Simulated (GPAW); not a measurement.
## MoPt3: single point with PBEsol

MoPt3:

```
Pt Mo
1.0
     3.97952    0.00000    0.00000
     0.00000    3.97952    0.00000
     0.00000    0.00000    3.97952
Pt Mo
3 1
Direct
  0.00000 0.50000 0.50000
  0.50000 0.00000 0.50000
  0.50000 0.50000 0.00000
  0.00000 0.00000 0.00000
```

The cell comes from a database or a generator and needn't be the stable form of this composition.

- Program: GPAW 26.7.0
- Task: single point
- Functional: PBEsol
- Potentials or basis: PAW data sets generated in the run's folder for this functional
- Cutoff: 600 eV
- Basis: pw
- k mesh: 7 × 7 × 7
- Occupations: fermi-dirac, width 0.05 eV
- Spin: no spin polarisation

| Property | Result |
| --- | --- |
| Pressure | -12.7 GPa |
| Band gap on the k mesh | none (metal or under the smearing width) |

Levels at points of the mesh, in eV from the Fermi level:
| k point | band 29 | band 30 | band 31 | band 32 | band 33 | band 34 |
| --- | --- | --- | --- | --- | --- | --- |
| (0.00, 0.00, 0.00) | -0.11 | 1.17 | 1.17 | 1.71 | 1.71 | 1.71 |

It took 50 s on 1 thread of Arm Neoverse V2 (shared host), peak memory 0.21 GiB.

The run has no spin-orbit coupling, so splittings on Pt are missing.
